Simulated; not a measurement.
# ZrGeSe (P4/nmm): relaxation of cell and ions in Python

The task is a relaxation of cell and ions, for ZrGeSe (P4/nmm).

Program: an electronic-structure code through its Python package. Level of theory: DFT LDA, plane waves, PAW. These are calculated values, not measurements.

**1. The system**

It takes space group P4/nmm (No. 129, tetragonal). The conventional cell has a = 3.690 Å, b = 3.690 Å, c = 8.240 Å, α = 90.00°, β = 90.00°, γ = 90.00°. Zr (site symmetry 4mm) is surrounded by 5 Se at 2.77 to 2.88 Å and 4 Ge at 2.88 Å. Ge (site symmetry -4m2) is surrounded by 4 Ge at 2.61 Å and 4 Zr at 2.88 Å. Se (site symmetry 4mm) is surrounded by 5 Zr at 2.77 to 2.88 Å.

No structure file is read: the coordinates are typed or built in the script.

**2. The code**

The input, zrgese.py:

```python
"""Relax cell and ions of ZrGeSe."""

import dft as az
from ase import Atoms
from ase.data import atomic_numbers
from ase.neighborlist import neighbor_list
import numpy as np
import spglib

def edges_and_angles(cell):
    cell = np.asarray(cell)
    a, b, c = np.linalg.norm(cell, axis=1)
    cosines = cell[1] @ cell[2] / (b * c), cell[0] @ cell[2] / (a * c), cell[0] @ cell[1] / (a * b)
    return (a, b, c, *np.degrees(np.arccos(cosines)))

zrgese = (
    az.Lattice.from_parameters(3.69, 3.69, 8.24, alpha=90.0, beta=90.0, gamma=90.0)
    .atom("Zr", [0.0, 0.5, 0.268])
    .atom("Zr", [0.5, 0.0, 0.732])
    .atom("Ge", [0.0, 0.0, 0.0])
    .atom("Ge", [0.5, 0.5, 0.0])
    .atom("Se", [0.0, 0.5, 0.618])
    .atom("Se", [0.5, 0.0, 0.382])
)

# shape and ions at fixed volume
setup = (
    zrgese.calculation()
    .kpoints(8, 8, 4, center="gamma")  # the mesh must be finer for metals
    .occupations("cold", width=0.15)  # fractional filling near the Fermi level
    .basis(19 * az.Ha)
    .functional(az.Functional.LDA)
    .relax(force_tolerance=0.01, fix_cell=["volume"], stress_tolerance=0.01)  # relax until the tolerances are met
)
steps = []


def collect(event):
    if event["event"] == "relax_step":
        steps.append(event["data"])


done = setup.session().plan().execute(on_event=collect)
summary = done.report
print("step   energy (eV)     max comp. (eV/A)   P (GPa)  SCF")
for s in steps:
    print(f"{s['step']:4d} {s['lagrangian_ev']:15.5f} {s['allowed_force_max_ev_ang']:12.4f} {s['pressure_gpa']:10.3f} {s['n_scf']:5d}")

first, last = steps[0], steps[-1]
symbols = [site.symbol for site in done.lattice.sites]
print(f"energy gained {first['lagrangian_ev'] - last['lagrangian_ev']:.4f} eV in {len(steps) - 1} steps")
for label, vectors in (("before", first["cell_ang"]), ("after", done.lattice.cell_ang)):
    print(label, "a b c (A) {:.4f} {:.4f} {:.4f}  angles {:.2f} {:.2f} {:.2f}".format(*edges_and_angles(vectors)), f" V = {abs(np.linalg.det(vectors)):.3f} A^3")
print("final stress xx yy zz (GPa, compression positive):", np.round(np.diag(summary["stress_gpa"]), 3) + 0.0)

fractions = [site.position_frac for site in done.lattice.sites]
numbers = [atomic_numbers[s] for s in symbols]
for tolerance in (1e-3, 1e-2, 1e-1):
    print(f"space group at {tolerance} A:", spglib.get_spacegroup((done.lattice.cell_ang, fractions, numbers), symprec=tolerance))

final = Atoms(symbols, positions=last["positions_ang"], cell=done.lattice.cell_ang, pbc=True)
i, j, d = neighbor_list("ijd", final, 4.5)
print("neighbours within 1.1 times the shortest distance of each atom (A)")
for atom in range(len(final)):
    near = [m for m in np.argsort(d) if i[m] == atom]
    shell = [m for m in near if d[m] < 1.1 * d[near[0]]]
    print(f"{symbols[atom]}{atom} ({len(shell)}):", ", ".join(f"{symbols[j[m]]} {d[m]:.3f}" for m in shell))

n_atoms = len(summary["lattice"]["sites"])
print("F =", round(summary["free_energy_ev"], 4), "eV for", n_atoms, "atoms")
print("E(sigma -> 0) =", round(summary["energy_sigma0_ev"], 4), "eV, TS =", round(summary["entropy_ts_ev"], 5), "eV")
print("closed by", summary["closed_by"], "after", summary["n_iterations"], "iterations")
```

**3. The input behind the calls**

The package turns the script's settings into the engine's input:

```yaml
crystal:
  lattice:
    a: 3.69
    b: 3.69
    c: 8.24
    alpha: 90.0
    beta: 90.0
    gamma: 90.0
  atoms:
    - { symbol: Zr, position: [0.0, 0.5, 0.268] }
    - { symbol: Zr, position: [0.5, 0.0, 0.732] }
    - { symbol: Ge, position: [0.0, 0.0, 0.0] }
    - { symbol: Ge, position: [0.5, 0.5, 0.0] }
    - { symbol: Se, position: [0.0, 0.5, 0.618] }
    - { symbol: Se, position: [0.5, 0.0, 0.382] }
basis:
  ecutwfc: 517.016338673772
kpoints:
  mp_grid:
    grid: [8, 8, 4]
    shift: [0.0, 0.0, 0.0]
hamiltonian:
  xc: lda
scf:
  occupations:
    method: cold
    width: 0.15
relax:
  f_tol: 0.01
  cell:
    stress_tol: 0.01
    fix: [volume]
```

**4. The run**

The run is started by

```console
python zrgese.py
```

Log:

```text
step   energy (eV)     max comp. (eV/A)   P (GPa)  SCF
   1    -27359.83874       0.5079     -3.091     7
   2    -27359.75488       1.2009     -1.695     7
   3    -27359.86331       0.0334     -2.822    11
   4    -27359.86269       0.0758     -2.766     6
   5    -27359.86347       0.0005     -2.801    10
   6    -27359.86347       0.0005     -2.802     5
energy gained 0.0247 eV in 5 steps
before a b c (A) 3.6900 3.6900 8.2400  angles 90.00 90.00 90.00  V = 112.197 A^3
after a b c (A) 3.6792 3.6792 8.2883  angles 90.00 90.00 90.00  V = 112.197 A^3
final stress xx yy zz (GPa, compression positive): [-2.8   -2.8   -2.804]
space group at 0.001 A: P4/nmm (129)
space group at 0.01 A: P4/nmm (129)
space group at 0.1 A: P4/nmm (129)
neighbours within 1.1 times the shortest distance of each atom (A)
Zr0 (9): Se 2.776, Se 2.776, Se 2.776, Se 2.776, Ge 2.848, Ge 2.848, Ge 2.848, Ge 2.848, Se 2.972
Zr1 (9): Se 2.776, Se 2.776, Se 2.776, Se 2.776, Ge 2.848, Ge 2.848, Ge 2.848, Ge 2.848, Se 2.972
Ge2 (8): Ge 2.602, Ge 2.602, Ge 2.602, Ge 2.602, Zr 2.848, Zr 2.848, Zr 2.848, Zr 2.848
Ge3 (8): Ge 2.602, Ge 2.602, Ge 2.602, Ge 2.602, Zr 2.848, Zr 2.848, Zr 2.848, Zr 2.848
Se4 (5): Zr 2.776, Zr 2.776, Zr 2.776, Zr 2.776, Zr 2.972
Se5 (5): Zr 2.776, Zr 2.776, Zr 2.776, Zr 2.776, Zr 2.972
F = -27359.8635 eV for 6 atoms
E(sigma -> 0) = -27359.8646 eV, TS = -0.00336 eV
closed by deck_thresholds after 5 iterations
```

Run time: 2.2 min. Hardware: 1 thread of Arm Neoverse V1, shared host; peak memory 0.68 GiB.

A comment line of the script is reworded here; the code is as run.

**5. Size and end state of the run**

The report of the run holds:

```
                                                                  item         value
                                                     SCF cycles in all            46
                                                       k-points solved            45
                                                           plane waves          2999
                                                                 bands            51
                                                     valence electrons            84
                                                      free energy (eV)  -27359.86347
                                                      Fermi level (eV)        14.019
lowest empty less highest filled level on the mesh, by band count (eV)        -0.557
                              pressure (GPa; positive when compressed)         -2.80
```

**6. Path of the relaxation**

Step by step:

| step | E - E(step 1) (eV/cell) | largest force component (eV/Å) | pressure (GPa) | volume (Å³) |
| --- | --- | --- | --- | --- |
| 1 | 0.0000 | 0.5079 | -3.09 | 112.20 |
| 2 | 0.0839 | 1.2009 | -1.69 | 112.20 |
| 3 | -0.0246 | 0.0334 | -2.82 | 112.20 |
| 4 | -0.0240 | 0.0757 | -2.77 | 112.20 |
| 5 | -0.0247 | 0.0005 | -2.80 | 112.20 |
| 6 | -0.0247 | 0.0005 | -2.80 | 112.20 |

Step 1 is the start. Step 6 repeats the geometry before it on a plane-wave basis chosen anew for that cell, so its energy need not be comparable with the rows above. Steps 2, 4 were tried and not accepted.

|  | before | after | change |
| --- | --- | --- | --- |
| a (Å) | 3.690 | 3.679 | -0.3 % |
| b (Å) | 3.690 | 3.679 | -0.3 % |
| c (Å) | 8.240 | 8.288 | +0.6 % |
| volume (Å³/atom) | 18.70 | 18.70 | 0.0 % |
| shortest distance (Å) | 2.609 | 2.602 | -0.3 % |
| space group (0.01 Å) | P4/nmm | P4/nmm | same |

Forces and stress were held to the start's 16 operations: a distortion of lower symmetry was not tested.

**7. What came out**

| quantity | value |
| --- | --- |
| free energy | -27359.8635 eV (-4559.9772 eV/atom) |
| moves of the relaxation | 2 |
| energy gained (ahead of the last change of basis) | 4.1 meV/atom |
| last largest force component | 0.0005 eV/Å |
| relaxed conventional cell | a = 3.679 Å, b = 3.679 Å, c = 8.288 Å, α = 90.00°, β = 90.00°, γ = 90.00° |
| space group at the end | P4/nmm |

Reading the output:
- Under cold or Methfessel-Paxton smearing the entropy term is a generalised one and can be negative.
- Part of the cell is held or a pressure is applied, so the end point needn't be the zero-pressure lattice.
- Energies along a relaxation are free energies. 
